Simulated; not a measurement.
# Lu2Mo2C3 (C2/m): melt, quench and glass

What does a liquid and a glass of the formula of Lu2Mo2C3 (C2/m) look like? Random packing, a short run at 2760 K, a quench and a relaxation.

Method: DFT PBE, scalar-relativistic, plane waves, PAW.

1 further run of the same task is left out (set aside as unsound or not needed).

## Step 1: The structure to begin with

The cell holds 21 atoms (C9Lu6Mo6): a = 6.986 Å, b = 6.986 Å, c = 6.986 Å, α = 90.00°, β = 90.00°, γ = 90.00°.

Coordinates:

```
C Lu Mo
1.0
     6.98579    0.00000    0.00000
     0.00000    6.98579    0.00000
     0.00000    0.00000    6.98579
C Lu Mo
9 6 6
Direct
  0.16176 0.15113 0.26304
  0.44791 0.01589 0.48891
  0.07254 0.80754 0.73268
  0.00373 0.62369 0.25239
  0.83962 0.35679 0.85532
  0.66997 0.51195 0.43650
  0.48846 0.28795 0.17799
  0.78876 0.89020 0.95622
  0.17143 0.26741 0.79581
  0.11774 0.84244 0.44846
  0.52862 0.03750 0.96221
  0.73405 0.86230 0.42443
  0.29298 0.51213 0.22502
  0.91682 0.28508 0.25998
  0.56901 0.46272 0.73968
  0.03259 0.87626 0.99504
  0.92046 0.14478 0.64710
  0.33832 0.24916 0.55576
  0.06981 0.46213 0.91973
  0.29688 0.70837 0.75649
  0.62796 0.66690 0.09071
```

The host was relaxed before at PBE: a = 11.237 Å, b = 3.331 Å, c = 5.594 Å, α = 90.00°, β = 109.28°, γ = 90.00° (conventional cell), 14.117 Å³/atom.

## Step 2: Relaxing the overlaps of the random packing

Contents of input.yaml:

```yaml
crystal:
  lattice:
    - [6.9857949224, 0.0, 0.0]
    - [0.0, 6.9857949224, 0.0]
    - [0.0, 0.0, 6.9857949224]
  atoms:
    - { symbol: C, position: [0.1617593146, 0.1511305048, 0.2630374619] }
    - { symbol: C, position: [0.4479135052, 0.015888673, 0.4889096317] }
    - { symbol: C, position: [0.0725397504, 0.8075445346, 0.7326799371] }
    - { symbol: C, position: [0.0037312749, 0.6236893716, 0.2523931575] }
    - { symbol: C, position: [0.8396197112, 0.356791992, 0.8553206958] }
    - { symbol: C, position: [0.6699682118, 0.5119460849, 0.4365042666] }
    - { symbol: C, position: [0.4884636676, 0.2879458143, 0.1779864262] }
    - { symbol: C, position: [0.7887584314, 0.8901975181, 0.9562157226] }
    - { symbol: C, position: [0.1714320203, 0.2674100807, 0.7958130672] }
    - { symbol: Lu, position: [0.1177387443, 0.8424355893, 0.4484601404] }
    - { symbol: Lu, position: [0.5286237716, 0.0375002276, 0.9622088922] }
    - { symbol: Lu, position: [0.734049205, 0.8623026607, 0.4244250085] }
    - { symbol: Lu, position: [0.2929826955, 0.5121333416, 0.225015044] }
    - { symbol: Lu, position: [0.9168176703, 0.2850805845, 0.2599765768] }
    - { symbol: Lu, position: [0.5690050585, 0.4627234851, 0.7396842234] }
    - { symbol: Mo, position: [0.0325869167, 0.8762556286, 0.9950378778] }
    - { symbol: Mo, position: [0.9204648229, 0.1447815408, 0.6470990861] }
    - { symbol: Mo, position: [0.33831666, 0.2491576232, 0.5557625339] }
    - { symbol: Mo, position: [0.0698106308, 0.4621334891, 0.9197297006] }
    - { symbol: Mo, position: [0.2968810362, 0.7083650095, 0.756490342] }
    - { symbol: Mo, position: [0.6279557667, 0.6669008209, 0.0907140268] }
basis:
  ecutwfc: 420
kpoints:
  mp_grid: { grid: [1, 1, 1] }
hamiltonian:
  xc: pbe
scf:
  occupations: { method: gaussian, width: 0.1 }
  convergence: { dr2_threshold: 0.0001 }
output:
  forces: true
  stress: false
  eigenvalues: true
relax:
  adjacent_minimum: "off"
  f_tol: 0.3
  max_steps: 10
```

The run is started by

```sh
$ dft run input.yaml --threads 8 --pin off --max-ram 14336MiB --backend cpu --events-out ev --progress --plain --runs-dir out
```

Output:

```text
Warning: scf.convergence.dr2_threshold = 1e-4 eV is looser than this run's default, which is 1e-7 eV or tighter. The error in the forces grows as the threshold's square root, so leave the key out unless less accurate forces are enough
Warning: RAYON_NUM_THREADS=8 ignored (pool sized by the plan → 8); use --threads N
Engine: dft, aarch64-unknown-linux-gnu
Pseudopotentials: kind: paw
Pseudopotential: C, paw, valence charge 4, recommended cutoff 420 eV (normal), C.paw
Pseudopotential: Lu, paw, valence charge 25, recommended cutoff 420 eV (normal), Lu.paw
Pseudopotential: Mo, paw, valence charge 14, recommended cutoff 420 eV (normal), Mo.paw
Functional definition: PBE
  parameter kappa = 0.804
  parameter beta = 0.06672455060314922
  exchange = pbe_x(kappa = kappa, mu = beta*pi^2/3)
  correlation = pbe_c(beta = beta)
Crystal: 21 atoms, lattice volume = 340.916 Å³
Basis set: ecut = 420 eV, 6667 PW (Γ), exchange–correlation on 96×96×96 points (8 copies of the dense FFT grid, shifted against one another)
Bands: 162, of which v1, the nominal top of the filled ones, is band 135 counted from 1 (134 counted from 0)
Symmetry: 1 space group operations
Space group: P1 (ITA 1), of the structure as read, at distance tolerance 7.0e-5 Å
k-points: 1
Non-local potential: C, projectors of the file, l = 0: 2, l = 1: 2, l = 2: 1
Non-local potential: Lu, projectors of the file, l = 0: 3, l = 1: 2, l = 2: 2, l = 3: 3
Non-local potential: Mo, projectors of the file, l = 0: 3, l = 1: 2, l = 2: 2, l = 3: 1
PAW form: soft (Blöchl's): semilocal exchange-correlation on the pseudo side does not see the compensation charge
PAW one-centre angular grid: C, 110 points (default); XC on 64 Gauss nodes
PAW one-centre angular grid: Lu, 590 points (default); XC on 64 Gauss nodes
PAW one-centre angular grid: Mo, 590 points (default); XC on 64 Gauss nodes
Initial density: superposition of atomic densities (neutral atoms: chi_scale 0, normalization atom), corrected by the library's trained network
Initial wavefunctions: pseudopotential atomic-orbital guess
Functional: x = pbe(κ = 0.804, μ = 0.2195149727645171), c = pbe(β = 0.06672455060314922)
SCF iter   1: F=—  HF=-120361.506712 eV  |F-HF|=—  |Δ(HF+E_count)|=         —  Δρ=1.78e-2  dr2=1.07e0  ethr=1.77e-3  ⟨swp⟩=7.0  Hψ=720  notcnv=0
preconditioner: auto → Kerker (q_TF=auto, 2.624 Å⁻¹)  [metal: Δε(μ)=0.026 eV  Ē_g=9.781 eV  σ=0.100 eV  W_gap=0.14  n_scr=92 (ndim 8)  ℏωp=29.1 eV  f_vac=0.008  D(μ)=23.56/eV (n_scr^D=250)]
SCF iter   2: F=—  HF=-120361.379107 eV  |F-HF|=—  |Δ(HF+E_count)|=   1.28e-1  Δρ=1.00e-2  dr2=3.77e-1  ethr=3.96e-4  ⟨swp⟩=2.0  Hψ=320  notcnv=0  defer=3
SCF iter   3: F=—  HF=-120361.333309 eV  |F-HF|=—  |Δ(HF+E_count)|=   4.58e-2  Δρ=2.36e-3  dr2=2.42e-2  ethr=1.40e-4  ⟨swp⟩=4.0  Hψ=247  notcnv=0  defer=3
SCF iter   4: F=—  HF=-120361.326896 eV  |F-HF|=—  |Δ(HF+E_count)|=   6.41e-3  Δρ=1.52e-3  dr2=1.07e-2  ethr=8.96e-6  ⟨swp⟩=3.0  Hψ=333  notcnv=0  defer=15
SCF iter   5: F=—  HF=-120361.324627 eV  |F-HF|=—  |Δ(HF+E_count)|=   2.27e-3  Δρ=6.21e-4  dr2=2.85e-3  ethr=3.96e-6  ⟨swp⟩=2.0  Hψ=267  notcnv=0  defer=15
SCF iter   6: F=—  HF=-120361.324400 eV  |F-HF|=—  |Δ(HF+E_count)|=   2.26e-4  Δρ=2.89e-4  dr2=5.38e-4  ethr=1.06e-6  ⟨swp⟩=2.0  Hψ=283  notcnv=0  defer=15
SCF iter   7: F=—  HF=-120361.324329 eV  |F-HF|=—  |Δ(HF+E_count)|=   7.08e-5  Δρ=1.83e-4  dr2=1.66e-4  ethr=1.99e-7  ⟨swp⟩=3.0  Hψ=282  notcnv=0  defer=15
SCF iter   8: F=-120361.324280 eV  HF=-120361.324302 eV  |F-HF|=2.20e-5  |Δ(HF+E_count)|=   2.70e-5  Δρ=7.78e-5  dr2=3.91e-5  ethr=3.70e-8  ⟨swp⟩=12.0  Hψ=1224  notcnv=0
SCF 1 converged in 8 iterations: F = -120361.324280 eV  dr2 = 3.91e-5
relax step   1: F+E_penalty+E_count = -120361.32428033 eV  Δ(F+E_penalty+E_count) = +0.000e0 eV  max|allowed force component| = 6.270e0 eV/Å  Δτ_max = 0.0000 Å  (8 SCF iters, accepted)
[... 14 lines left out ...]
relax step   2: F+E_penalty+E_count = -120368.59217218 eV  Δ(F+E_penalty+E_count) = -7.268e0 eV  max|allowed force component| = 3.898e0 eV/Å  Δτ_max = 0.1948 Å  (8 SCF iters, accepted)
[... 23 lines left out ...]
relax step   4: F+E_penalty+E_count = -120375.86323336 eV  Δ(F+E_penalty+E_count) = -2.848e0 eV  max|allowed force component| = 1.438e0 eV/Å  Δτ_max = 0.1951 Å  (7 SCF iters, accepted)
[... 1 line left out ...]
relax step   6: F+E_penalty+E_count = -120379.40925949 eV  Δ(F+E_penalty+E_count) = -1.563e0 eV  max|allowed force component| = 1.729e0 eV/Å  Δτ_max = 0.1950 Å  (8 SCF iters, accepted)
[... 1 line left out ...]
relax step   8: F+E_penalty+E_count = -120381.88753383 eV  Δ(F+E_penalty+E_count) = -1.487e0 eV  max|allowed force component| = 2.351e0 eV/Å  Δτ_max = 0.2000 Å  (10 SCF iters, accepted)
[... 25 lines left out ...]
relax step  10: F+E_penalty+E_count = -120384.41946195 eV  Δ(F+E_penalty+E_count) = -1.017e0 eV  max|allowed force component| = 1.879e0 eV/Å  Δτ_max = 0.1949 Å  (9 SCF iters, accepted)
Step failed. What follows is not a result of the run: it is the report of the last solve that finished, which converged after 9 SCF iterations.
Free energy (F): -120384.419462 eV
Harris-Foulkes:  -120384.419463 eV  (|F-HF|=1.28e-6)
Internal energy: -120384.374469 eV  (E = F + TS)
E sigma→0 (E₀):  -120384.396965 eV
Entropy (-TS):   -0.044993 eV (-2.143 meV/atom)
Fermi energy:    14.327014 eV
--- Per-component energies (eV) ---
  E_band       = -538.554856
  E_kinetic    = 5940.404893
  E_local      = -49549.100275  (includes V_loc(G=0)·N_el)
  E_nonlocal   = 4553.576668
  E_hartree    = 20386.640468
  E_xc         = -2840.145810
  E_vxc        = -3456.530196  (∫ρ·V_xc dr)
  E_paw        = -64338.338685  (= ΣΔE_a)
  E_vpaw       = 1199.763445  (= ΣTr[D̂ρ^β])
  E_aug_tail   = 0.000501  (compensation charges beyond the density's cutoff)
  E_ewald      = -34537.412229
  E_smearing   = -0.044993  (= −TS)
  E_closure    = -0.000000  (closes the sum)
  Σ components = -120384.419462   (vs F -120384.419462, Δ=0.00e0)
--- Forces (eV/Å), atoms counted from 1 ---
  atom   1  C      0.06212030    -0.04332808     0.73980259
  atom   2  C      0.04661479     0.14454400    -0.11146471
  atom   3  C     -0.23137473    -0.00719126     0.03125630
  atom   4  C      0.40214148     0.02772566    -0.49141730
  atom   5  C      0.18504432    -0.20923087    -0.21167835
  atom   6  C     -0.03555091     0.20529221     0.02600422
  atom   7  C     -0.05187724     0.08046579     0.39056446
  atom   8  C     -0.11903883    -0.01661273     0.53048705
  atom   9  C     -0.14684300     0.26513313    -0.17337162
  atom  10  Lu    -0.19228312    -0.34180232    -0.02957840
  atom  11  Lu     0.34911267    -0.05611257     0.06611061
  atom  12  Lu     0.07982215     0.04724419    -0.26913823
  atom  13  Lu     0.12378707    -0.06360264     0.27498589
  atom  14  Lu     0.07051132    -0.10825595    -0.13177013
  atom  15  Lu    -0.12702557     0.30896982    -0.01537540
  atom  16  Mo    -0.77247098    -0.67292148    -0.30555795
  atom  17  Mo     0.34895123     0.39860692    -0.62658319
  atom  18  Mo    -0.66236190    -0.10431424    -0.09504471
  atom  19  Mo    -1.16222405    -0.25023068    -0.02648099
  atom  20  Mo     1.87903307     0.47095446     0.32069408
  atom  21  Mo    -0.04586428    -0.07466052     0.10759950
  max |Σ_I F_I| component: 6.73e-4 eV/Å
--- Band table (eV) ---
[... 1 line left out ...]
End of that report.
Error: geometry relaxation did not converge after 10 steps: max|allowed force component| = 1.88e0 eV/Å (threshold 3.0e-1). Raise `relax.max_steps` over both its present limit and 10, loosen `relax.f_tol`, or start from a geometry closer to equilibrium. Where this run's directory can be resumed (`checkpoint.write`), a resume goes on for up to `relax.max_steps` more
```

Run time: 25 s. Hardware: 8 threads of Arm Neoverse N1, shared host; peak memory 0.55 GiB.

The steps of the relaxation:

```
step  energy from step 1 (eV/cell)  largest force component (eV/Å)
   1                        0.0000                          6.2698
   2                       -7.2679                          3.8982
   3                      -11.6914                          2.6769
   4                      -14.5390                          1.4378
   5                      -16.5216                          1.6670
   6                      -18.0850                          1.7294
   7                      -19.0761                          2.8570
   8                      -20.5633                          2.3515
   9                      -22.0777                          1.2505
  10                      -23.0952                          1.8790
```

Step 1 is the start. The run ended unconverged after 10 steps.


## Step 3: The hot run at 2760 K

Contents of input.yaml:

```yaml
crystal:
  lattice:
    - [6.9857949224, 0.0, 0.0]
    - [0.0, 6.9857949224, 0.0]
    - [0.0, 0.0, 6.9857949224]
  atoms:
    - { symbol: C, position: [0.1679224788, 0.0760988557, 0.2338050312] }
    - { symbol: C, position: [0.4055275071, -0.0396703601, 0.5819707056] }
    - { symbol: C, position: [0.0541809492, 0.8303500266, 0.7647564893] }
    - { symbol: C, position: [-0.0012692901, 0.6140483721, 0.1589912118] }
    - { symbol: C, position: [0.8380546616, 0.373702353, 0.8733896525] }
    - { symbol: C, position: [0.6181861976, 0.4906969125, 0.3460853098] }
    - { symbol: C, position: [0.5802069836, 0.3073975151, 0.268780149] }
    - { symbol: C, position: [0.7266869492, 0.90571067, 1.0078260353] }
    - { symbol: C, position: [0.2308122437, 0.3082605522, 0.7381513568] }
    - { symbol: Lu, position: [0.1288919887, 0.8062113278, 0.4491511753] }
    - { symbol: Lu, position: [0.4338900631, 0.1026276906, 1.0304895978] }
    - { symbol: Lu, position: [0.6475094174, 0.8161527877, 0.4154337527] }
    - { symbol: Lu, position: [0.3275076101, 0.5291097207, 0.1703684424] }
    - { symbol: Lu, position: [0.9119925607, 0.3056217687, 0.2864029108] }
    - { symbol: Lu, position: [0.5590788226, 0.4166317552, 0.6897945121] }
    - { symbol: Mo, position: [0.0142215741, 0.9035567276, 1.0548997046] }
    - { symbol: Mo, position: [0.979447733, 0.147914448, 0.7684580008] }
    - { symbol: Mo, position: [0.3166530115, 0.1872207837, 0.4641265648] }
    - { symbol: Mo, position: [0.0827056915, 0.5433363049, 0.8559569908] }
    - { symbol: Mo, position: [0.3553035879, 0.7791587157, 0.7942666599] }
    - { symbol: Mo, position: [0.7119082445, 0.6181777518, 0.0303593224] }
basis:
  ecutwfc: 420
kpoints:
  mp_grid: { grid: [1, 1, 1] }
hamiltonian:
  xc: pbe
scf:
  occupations: { method: gaussian, width: 0.1 }
  convergence: { dr2_threshold: 1.0e-06 }
output:
  forces: true
  stress: true
  eigenvalues: true
md:
  timestep: 2.0
  n_steps: 240
  ensemble: nvt_langevin
  friction: 0.04
  temperature: 2760
  initial_velocities: maxwell_boltzmann
  seed: 658991
```

The run is started by

```sh
$ dft run input.yaml --threads 8 --pin off --max-ram 14336MiB --backend cpu --events-out ev --progress --plain --runs-dir out
```

Output (excerpt; [...] marks lines left out):

```text
Warning: md: disabling space-group detection — thermal motion breaks the input geometry's symmetry, so no spatial operation reduces the k-mesh or symmetrises the density; time reversal is kept, so that k and −k are solved as one point where they differ and the mesh holds both, and exact [...]
Warning: scf.convergence.dr2_threshold = 1e-6 eV is looser than this run's default, which is 1e-7 eV or tighter. The error in the forces grows as the threshold's square root, so leave the key out unless less accurate forces are enough
Warning: output.stress: scf.convergence.dr2_threshold = 1e-6 eV is looser than the 2.1e-9 eV advised for a printed stress (1e-10 eV for each atom of the cell: 21). What an SCF threshold leaves in a stress goes as its square root, and in the free energy as the threshold itself, and one [...]
Warning: RAYON_NUM_THREADS=8 ignored (pool sized by the plan → 8); use --threads N
[...]
md step     8: t =    16.00 fs  T =  1922.0 K  F+E_penalty+E_count = -120382.70911668 eV  E_kin = 5.217303 eV  P_inst = -2.2842 GPa  (8 SCF iters)
[...]
md step    16: t =    32.00 fs  T =  2407.8 K  F+E_penalty+E_count = -120381.15651726 eV  E_kin = 6.535884 eV  P_inst = 2.0030 GPa  (6 SCF iters)
[...]
md step    24: t =    48.00 fs  T =  1905.1 K  F+E_penalty+E_count = -120380.77945638 eV  E_kin = 5.171442 eV  P_inst = 1.8188 GPa  (8 SCF iters)
[...]
md step    32: t =    64.00 fs  T =  2670.1 K  F+E_penalty+E_count = -120381.05357746 eV  E_kin = 7.247826 eV  P_inst = 6.5801 GPa  (8 SCF iters)
md step    33: t =    66.00 fs  T =  3153.6 K  F+E_penalty+E_count = -120381.15841532 eV  E_kin = 8.560300 eV  P_inst = 7.0470 GPa  (8 SCF iters)
md step    34: t =    68.00 fs  T =  3393.7 K  F+E_penalty+E_count = -120381.11723645 eV  E_kin = 9.212123 eV  P_inst = 7.2161 GPa  (9 SCF iters)
```

## Step 4: The log goes on: melt, thermostat set to 2760 K

Output, continued (excerpt; [...] marks lines left out):

```text
md step    35: t =    70.00 fs  T =  3452.2 K  F+E_penalty+E_count = -120380.99431813 eV  E_kin = 9.370944 eV  P_inst = 7.2283 GPa  (8 SCF iters)
[...]
md step    66: t =   132.00 fs  T =  2744.2 K  F+E_penalty+E_count = -120379.92126824 eV  E_kin = 7.449055 eV  P_inst = 4.8495 GPa  (8 SCF iters)
[...]
md step    97: t =   194.00 fs  T =  2620.2 K  F+E_penalty+E_count = -120381.34213852 eV  E_kin = 7.112451 eV  P_inst = 3.3267 GPa  (10 SCF iters)
[...]
md step   128: t =   256.00 fs  T =  2565.5 K  F+E_penalty+E_count = -120380.47373360 eV  E_kin = 6.963936 eV  P_inst = 3.3050 GPa  (7 SCF iters)
[...]
md step   159: t =   318.00 fs  T =  2576.1 K  F+E_penalty+E_count = -120381.36419284 eV  E_kin = 6.992823 eV  P_inst = 0.5793 GPa  (6 SCF iters)
md step   160: t =   320.00 fs  T =  2656.7 K  F+E_penalty+E_count = -120381.36220255 eV  E_kin = 7.211552 eV  P_inst = 0.8257 GPa  (8 SCF iters)
```

## Step 5: More of the same log: melt, thermostat set to 2760 K

Output, continued (excerpt; [...] marks lines left out):

```text
md step   161: t =   322.00 fs  T =  2842.4 K  F+E_penalty+E_count = -120381.17202215 eV  E_kin = 7.715618 eV  P_inst = 1.5894 GPa  (8 SCF iters)
[...]
md step   181: t =   362.00 fs  T =  3151.2 K  F+E_penalty+E_count = -120380.62292135 eV  E_kin = 8.553914 eV  P_inst = -0.4057 GPa  (8 SCF iters)
[...]
  atom   7  C     -1.92228089    -2.62281021    -0.29711054
  atom   8  C      2.22280293    -1.84858205     1.78168537
[...]
--- Stress (GPa, compression-positive) ---
       -0.997685       0.027113      -1.925859
        0.027115      -0.267827      -2.231554
       -1.925858      -2.231555       2.262999
  P = ⅓ Tr σ = 0.3325 GPa (3.325 kbar)
--- Band table (eV) ---
[...]
--- MD trajectory: 240 steps, t = 0.0 → 480.0 fs ---
  final state: T = 3391.0 K   F+E_penalty+E_count = -120380.60956896 eV   E_kin = 9.204858 eV
```

Wall time 9.2 min (8 threads of Arm Neoverse N1, shared host); peak memory 0.62 GiB.

(Part 1 of 4 ends here.)
